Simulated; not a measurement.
# SiO2: a frozen normal mode, part 2 of 2

This session takes SiO2 and sets out to trace the energy along mode 6.

DFT LDA, scalar-relativistic, plane waves, PAW.

### 8 x = 0.300 Å

Input file input.yaml:

```yaml
crystal:
  lattice:
    - [-2.4624993918, 2.4624993918, 3.6436694681]
    - [2.4624993918, -2.4624993918, 3.6436694681]
    - [2.4624993918, 2.4624993918, -3.6436694681]
  atoms:
    - { symbol: Si, position: [0.0, 0.0, 0.0] }
    - { symbol: Si, position: [0.75, 0.25, 0.5] }
    - { symbol: O, position: [0.9133632921, 0.625, 0.7883632921] }
    - { symbol: O, position: [0.375, 0.1633632921, 0.2883632921] }
    - { symbol: O, position: [0.8366367079, 0.125, 0.2116367079] }
    - { symbol: O, position: [0.875, 0.0866367079, 0.7116367079] }
basis:
  ecutwfc: 420
kpoints:
  mp_grid: { grid: [8, 8, 8] }
hamiltonian:
  xc: lda
scf:
  occupations: { method: gaussian, width: 0.05 }
output:
  forces: true
  stress: true
  eigenvalues: true
```

On the command line:

```sh
$ dft run input.yaml --threads 2 --pin off --max-ram 5120MiB --backend cpu --events-out ev --progress --plain --runs-dir out
```

The log of the run (excerpt; [...] marks lines left out):

```text
[...]
SCF converged after 6 iterations
Free energy (F): -3444.693459 eV
[...]
E sigma→0 (E₀):  -3444.693459 eV
Fermi energy:    3.689848 eV
[...]
--- Forces (eV/Å), atoms counted from 1 ---
  atom   1  Si     0.00000000    -0.00000000     0.00000000
  atom   2  Si     0.00000000     0.00000000     0.00000000
  atom   3  O      0.00000000     0.69461331     0.00000000
  atom   4  O      0.69461331     0.00000000     0.00000000
  atom   5  O      0.00000000    -0.69461331     0.00000000
  atom   6  O     -0.69461331    -0.00000000     0.00000000
[...]
--- Stress (GPa, compression-positive) ---
       21.293489       0.000000       0.000000
        0.000000      21.293489       0.000000
        0.000000       0.000000      19.791307
  P = ⅓ Tr σ = 20.7928 GPa (207.928 kbar)
--- Band table (eV; the first three rows and the last of 59) ---
  k-point 0: bands = ["-18.9122", "-16.5405", "-16.4231", "-16.4231", "-9.4900", "-5.4473", "-5.3654", "-5.3654", "-2.1510", "-2.0288", "-1.3869", "-1.3579", "-1.3579", "0.6990", "0.9215", "0.9215", "6.4579", "9.9952", "10.3759", "10.3759", "11.9705"]
[...]
```

Wall time 9.2 s (2 threads of Intel Xeon at 2.50GHz (Skylake/Cascade Lake), shared host); peak memory 0.38 GiB.

### 9 x = -0.225 Å

Input file input.yaml:

```yaml
crystal:
  lattice:
    - [-2.4624993918, 2.4624993918, 3.6436694681]
    - [2.4624993918, -2.4624993918, 3.6436694681]
    - [2.4624993918, 2.4624993918, -3.6436694681]
  atoms:
    - { symbol: Si, position: [0.0, 0.0, 0.0] }
    - { symbol: Si, position: [0.75, 0.25, 0.5] }
    - { symbol: O, position: [1.0199623032, 0.625, 0.8949623032] }
    - { symbol: O, position: [0.375, 0.2699623032, 0.3949623032] }
    - { symbol: O, position: [0.7300376968, 0.125, 0.1050376968] }
    - { symbol: O, position: [0.875, -0.0199623032, 0.6050376968] }
basis:
  ecutwfc: 420
kpoints:
  mp_grid: { grid: [8, 8, 8] }
hamiltonian:
  xc: lda
scf:
  occupations: { method: gaussian, width: 0.05 }
output:
  forces: true
  stress: true
  eigenvalues: true
```

On the command line:

```sh
$ dft run input.yaml --threads 2 --pin off --max-ram 5120MiB --backend cpu --events-out ev --progress --plain --runs-dir out
```

The log of the run (excerpt; [...] marks lines left out):

```text
[...]
SCF converged after 6 iterations
Free energy (F): -3444.571978 eV
[...]
E sigma→0 (E₀):  -3444.571978 eV
Fermi energy:    2.977653 eV
[...]
--- Forces (eV/Å), atoms counted from 1 ---
  atom   1  Si     0.00000000    -0.00000000    -0.00000000
  atom   2  Si     0.00000000     0.00000000    -0.00000000
  atom   3  O     -0.00000000    -1.89371714     0.00000000
  atom   4  O     -1.89371714     0.00000000     0.00000000
  atom   5  O     -0.00000000     1.89371714     0.00000000
  atom   6  O      1.89371714     0.00000000    -0.00000000
[...]
--- Stress (GPa, compression-positive) ---
      -19.464949       0.000000       0.000000
        0.000000     -19.464949       0.000000
        0.000000       0.000000     -15.122227
  P = ⅓ Tr σ = -18.0174 GPa (-180.174 kbar)
--- Band table (eV; the first three rows and the last of 59) ---
  k-point 0: bands = ["-17.8012", "-15.9212", "-15.9212", "-15.7105", "-7.6728", "-4.4742", "-4.4742", "-3.8934", "-1.9427", "-0.9612", "-0.9140", "-0.6156", "-0.6156", "-0.4645", "0.3289", "0.3289", "5.5716", "8.3500", "11.2008", "11.2067", "11.2067"]
[...]
```

It took 9.1 s on 2 threads of Intel Xeon at 2.50GHz (Skylake/Cascade Lake), shared host; peak memory 0.38 GiB.

### 10 x = 0.150 Å

Input file input.yaml:

```yaml
crystal:
  lattice:
    - [-2.4624993918, 2.4624993918, 3.6436694681]
    - [2.4624993918, -2.4624993918, 3.6436694681]
    - [2.4624993918, 2.4624993918, -3.6436694681]
  atoms:
    - { symbol: Si, position: [0.0, 0.0, 0.0] }
    - { symbol: Si, position: [0.75, 0.25, 0.5] }
    - { symbol: O, position: [0.9438201524, 0.625, 0.8188201524] }
    - { symbol: O, position: [0.375, 0.1938201524, 0.3188201524] }
    - { symbol: O, position: [0.8061798476, 0.125, 0.1811798476] }
    - { symbol: O, position: [0.875, 0.0561798476, 0.6811798476] }
basis:
  ecutwfc: 420
kpoints:
  mp_grid: { grid: [8, 8, 8] }
hamiltonian:
  xc: lda
scf:
  occupations: { method: gaussian, width: 0.05 }
output:
  forces: true
  stress: true
  eigenvalues: true
```

On the command line:

```sh
$ dft run input.yaml --threads 2 --pin off --max-ram 5120MiB --backend cpu --events-out ev --progress --plain --runs-dir out
```

The log of the run (excerpt; [...] marks lines left out):

```text
Warning: RAYON_NUM_THREADS=2 ignored (pool sized by the plan → 2); use --threads N
[...]
[... 4 set-up lines as earlier in the session ...]
[...]
Crystal: 6 atoms, lattice volume = 88.379 Å³
Basis set: ecut = 420 eV, 1737 PW (Γ)
Bands: 22, of which v1, the nominal top of the filled ones, is band 16 counted from 1 (15 counted from 0)
[... 2 set-up lines as earlier in the session ...]
k-points: 59 of 512 (time reversal used)
[...]
SCF iter   1: F=—  HF=-3445.169713 eV  |F-HF|=—  |Δ(HF+E_count)|=         —  Δρ=1.18e-2  dr2=1.07e-1  ethr=1.77e-3  ⟨swp⟩=7.1  Hψ=7982  notcnv=0  defer=7
[...]
SCF iter   6: F=-3445.138443 eV  HF=-3445.138443 eV  |F-HF|=6.52e-10  |Δ(HF+E_count)|=   3.14e-8  Δρ=2.16e-6  dr2=1.88e-9  ethr=1.32e-10  ⟨swp⟩=5.7  Hψ=5714  notcnv=0
[...]
SCF converged after 6 iterations
Free energy (F): -3445.138443 eV
[...]
E sigma→0 (E₀):  -3445.138443 eV
Fermi energy:    3.609509 eV
[...]
--- Forces (eV/Å), atoms counted from 1 ---
  atom   1  Si     0.00000000    -0.00000000     0.00000000
  atom   2  Si     0.00000000     0.00000000     0.00000000
  atom   3  O     -0.00000000     0.67910660     0.00000000
  atom   4  O      0.67910660    -0.00000000     0.00000000
  atom   5  O     -0.00000000    -0.67910660     0.00000000
  atom   6  O     -0.67910660    -0.00000000     0.00000000
[...]
--- Stress (GPa, compression-positive) ---
       12.153384       0.000000       0.000000
        0.000000      12.153384       0.000000
        0.000000       0.000000      10.951426
  P = ⅓ Tr σ = 11.7527 GPa (117.527 kbar)
--- Band table (eV; the first three rows and the last of 59) ---
[... band rows left out ...]
[...]
```

It took 8.5 s on 2 threads of Intel Xeon at 2.50GHz (Skylake/Cascade Lake), shared host; peak memory 0.39 GiB.

### 11 At x = -0.075 Å

Input file input.yaml:

```yaml
crystal:
  lattice:
    - [-2.4624993918, 2.4624993918, 3.6436694681]
    - [2.4624993918, -2.4624993918, 3.6436694681]
    - [2.4624993918, 2.4624993918, -3.6436694681]
  atoms:
    - { symbol: Si, position: [0.0, 0.0, 0.0] }
    - { symbol: Si, position: [0.75, 0.25, 0.5] }
    - { symbol: O, position: [0.9895054429, 0.625, 0.8645054429] }
    - { symbol: O, position: [0.375, 0.2395054429, 0.3645054429] }
    - { symbol: O, position: [0.7604945571, 0.125, 0.1354945571] }
    - { symbol: O, position: [0.875, 0.0104945571, 0.6354945571] }
basis:
  ecutwfc: 420
kpoints:
  mp_grid: { grid: [8, 8, 8] }
hamiltonian:
  xc: lda
scf:
  occupations: { method: gaussian, width: 0.05 }
output:
  forces: true
  stress: true
  eigenvalues: true
```

On the command line:

```sh
$ dft run input.yaml --threads 2 --pin off --max-ram 5120MiB --backend cpu --events-out ev --progress --plain --runs-dir out
```

The log of the run (excerpt; [...] marks lines left out):

```text
[...]
SCF converged after 6 iterations
Free energy (F): -3445.293997 eV
[...]
E sigma→0 (E₀):  -3445.293997 eV
Fermi energy:    3.307852 eV
[...]
--- Forces (eV/Å), atoms counted from 1 ---
  atom   1  Si     0.00000000    -0.00000000    -0.00000000
  atom   2  Si     0.00000000     0.00000000    -0.00000000
  atom   3  O     -0.00000000    -0.54975582    -0.00000000
  atom   4  O     -0.54975582    -0.00000000    -0.00000000
  atom   5  O     -0.00000000     0.54975582    -0.00000000
  atom   6  O      0.54975582    -0.00000000    -0.00000000
[...]
--- Stress (GPa, compression-positive) ---
       -6.545994       0.000000       0.000000
        0.000000      -6.545994       0.000000
        0.000000       0.000000      -5.507982
  P = ⅓ Tr σ = -6.2000 GPa (-62.000 kbar)
--- Band table (eV; the first three rows and the last of 59) ---
  k-point 0: bands = ["-18.2599", "-16.1730", "-16.1730", "-16.0578", "-8.3856", "-4.8580", "-4.8580", "-4.4739", "-2.0100", "-1.3901", "-0.9298", "-0.9298", "-0.8422", "-0.4020", "0.4729", "0.4729", "6.1425", "8.9237", "11.1645", "11.3299", "11.3299"]
[...]
```

It took 7.9 s on 2 threads of Intel Xeon at 2.50GHz (Skylake/Cascade Lake), shared host; peak memory 0.38 GiB.

### 12 Point x = 0.263 Å

Input file input.yaml:

```yaml
crystal:
  lattice:
    - [-2.4624993918, 2.4624993918, 3.6436694681]
    - [2.4624993918, -2.4624993918, 3.6436694681]
    - [2.4624993918, 2.4624993918, -3.6436694681]
  atoms:
    - { symbol: Si, position: [0.0, 0.0, 0.0] }
    - { symbol: Si, position: [0.75, 0.25, 0.5] }
    - { symbol: O, position: [0.9209775072, 0.625, 0.7959775072] }
    - { symbol: O, position: [0.375, 0.1709775072, 0.2959775072] }
    - { symbol: O, position: [0.8290224928, 0.125, 0.2040224928] }
    - { symbol: O, position: [0.875, 0.0790224928, 0.7040224928] }
basis:
  ecutwfc: 420
kpoints:
  mp_grid: { grid: [8, 8, 8] }
hamiltonian:
  xc: lda
scf:
  occupations: { method: gaussian, width: 0.05 }
output:
  forces: true
  stress: true
  eigenvalues: true
```

On the command line:

```sh
$ dft run input.yaml --threads 2 --pin off --max-ram 5120MiB --backend cpu --events-out ev --progress --plain --runs-dir out
```

The log of the run (excerpt; [...] marks lines left out):

```text
Warning: RAYON_NUM_THREADS=2 ignored (pool sized by the plan → 2); use --threads N
[...]
[... 4 set-up lines as earlier in the session ...]
[...]
Crystal: 6 atoms, lattice volume = 88.379 Å³
Basis set: ecut = 420 eV, 1737 PW (Γ)
Bands: 22, of which v1, the nominal top of the filled ones, is band 16 counted from 1 (15 counted from 0)
[... 2 set-up lines as earlier in the session ...]
k-points: 59 of 512 (time reversal used)
[...]
SCF iter   1: F=—  HF=-3444.835626 eV  |F-HF|=—  |Δ(HF+E_count)|=         —  Δρ=1.23e-2  dr2=1.13e-1  ethr=1.77e-3  ⟨swp⟩=7.4  Hψ=8134  notcnv=0  defer=5
[...]
SCF iter   6: F=-3444.802368 eV  HF=-3444.802368 eV  |F-HF|=2.19e-10  |Δ(HF+E_count)|=   4.60e-8  Δρ=1.74e-6  dr2=1.36e-9  ethr=1.26e-10  ⟨swp⟩=6.2  Hψ=5978  notcnv=0
[...]
SCF converged after 6 iterations
Free energy (F): -3444.802368 eV
[...]
E sigma→0 (E₀):  -3444.802368 eV
Fermi energy:    3.675614 eV
[...]
--- Forces (eV/Å), atoms counted from 1 ---
  atom   1  Si     0.00000000    -0.00000000     0.00000000
  atom   2  Si     0.00000000     0.00000000     0.00000000
  atom   3  O     -0.00000000     0.75134473    -0.00000000
  atom   4  O      0.75134473     0.00000000    -0.00000000
  atom   5  O     -0.00000000    -0.75134473    -0.00000000
  atom   6  O     -0.75134473     0.00000000    -0.00000000
[...]
--- Stress (GPa, compression-positive) ---
       19.397598       0.000000       0.000000
        0.000000      19.397598       0.000000
        0.000000       0.000000      17.923670
  P = ⅓ Tr σ = 18.9063 GPa (189.063 kbar)
--- Band table (eV; the first three rows and the last of 59) ---
[... band rows left out ...]
[...]
```

Wall time 9.3 s (2 threads of Intel Xeon at 2.50GHz (Skylake/Cascade Lake), shared host); peak memory 0.38 GiB.

### 13 Results of the scan

Collected from the runs (energy zero: the undisturbed cell):

```csv
x (Å),ΔE (meV/cell),force along the mode (eV/Å),pressure (GPa),gap on the mesh (eV)
-0.300,1477.2,10.438,-23.3,4.74
-0.225,801.7,7.575,-18.0,5.19
-0.150,339.4,4.777,-12.3,5.49
-0.075,79.7,2.199,-6.2,5.67
0.000,0.0,0.001,0.0,5.76
0.075,66.4,-1.674,6.1,5.78
0.150,235.2,-2.716,11.8,5.73
0.225,456.7,-3.077,16.7,5.64
0.263,571.3,-3.005,18.9,5.59
0.300,680.2,-2.778,20.8,5.54
```

### 14 Outcome

The summary covers parts 1 to 2.

| quantity | value |
| --- | --- |
| harmonic wavenumber of the mode | 333 cm⁻¹ |
| the same from the force at an amplitude of 0.075 Å | 331 cm⁻¹ |

In words: No sampled point lies below the undisturbed cell. The gap on the mesh stays between 4.74 and 5.78 eV.
